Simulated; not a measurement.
**The first electron to leave Sb³⁺**

Aim: remove one electron from each of the outer sub-shells of Sb³⁺ ([Kr] 4d10 5s2) in turn, let the ion relax, and find the cheapest removal. The parent's configuration is the lowest that an earlier search found at this level.

The numbers are computed with a radial shooting solver on a logarithmic mesh, Libxc functionals (non-relativistic Kohn-Sham, PBE, spin-polarised, spherical densities, point nucleus; open shells are filled with parallel spins first), except any that are marked as measured or tabulated.

1 further run of the same task is left out (set aside as unsound or not needed).

### 1 The atom as given

```
element       : antimony (Z = 51)
charge        : +3
electrons     : 48
configuration : [Kr] 4d10 5s2
```

Outer shells as boxes (Hund's rule):

Sb³⁺
```
[Kr] core
4d [↑↓][↑↓][↑↓][↑↓][↑↓]
5s [↑↓]
```

### 2 The parent, Sb³⁺

From an earlier run at this level the parent has E = -6313.606025 hartree and these outer levels (eV):

| level | occupation | energy (eV) |
| --- | --- | --- |
| 2p | 6 | -4091.2 |
| 3s | 2 | -876.80 |
| 3p | 6 | -763.34 |
| 3d | 10 | -552.77 |
| 4s | 2 | -167.03 |
| 4p | 6 | -128.62 |
| 4d | 10 | -64.286 |
| 5s | 2 | -37.464 |

### 3 Remove 5s: [Kr] 4d10 5s1

Input:

```text
Z 51
configuration [Kr] 4d10 5s1
relativity non-relativistic
functional pbe,pbe
spin polarised
nucleus point
```

### 4 Remove 4d: [Kr] 4d9 5s2

Input:

```text
Z 51
configuration [Kr] 4d9 5s2
relativity non-relativistic
functional pbe,pbe
spin polarised
nucleus point
```

### 5 Remove 4p: [Ar] 3d10 4s2 4p5 4d10 5s2

Input:

```text
Z 51
configuration [Ar] 3d10 4s2 4p5 4d10 5s2
relativity non-relativistic
functional pbe,pbe
spin polarised
nucleus point
```

### 6 Remove 4s: [Ar] 3d10 4s1 4p6 4d10 5s2

Input:

```text
Z 51
configuration [Ar] 3d10 4s1 4p6 4d10 5s2
relativity non-relativistic
functional pbe,pbe
spin polarised
nucleus point
```

### 7 Ion rearranged (move 5s to 5p after a removal): [Kr] 4d10 5p1

Input:

```text
Z 51
configuration [Kr] 4d10 5p1
relativity non-relativistic
functional pbe,pbe
spin polarised
nucleus point
```

Before running it: what results should come out? Wanted: for each run, case; final configuration; Δ-SCF; −ε of the level emptied.

**Answer**, as computed:

| case | final configuration | Δ-SCF (eV) | −ε of the level emptied (eV) |
| --- | --- | --- | --- |
| remove 5s | [Kr] 4d10 5s1 | 42.377 | 37.464 |
| ion rearranged (move 5s to 5p after a removal) | [Kr] 4d10 5p1 | 51.834 | - |
| remove 4d | [Kr] 4d9 5s2 | 73.429 | 64.286 |
| remove 4p | [Ar] 3d10 4s2 4p5 4d10 5s2 | 138.66 | 128.62 |
| remove 4s | [Ar] 3d10 4s1 4p6 4d10 5s2 | 177.38 | 167.03 |

What this shows: The 5s electron leaves first, at 42.377 eV; the next cheapest, 4d, costs 73.429 eV. 5s is also the highest occupied level of the parent. NIST lists 43.80 eV (measured), between the same two configurations. Relativity is left out here, which matters for elements this heavy.

**Sources of the measured values.**

From NIST: ionisation energy of Sb³⁺ 43.804 ± 0.025 eV.

Timing: 6 timed runs behind this took 0.17 to 0.21 s of wall time each (median 0.18 s), on one thread (processor not recorded).
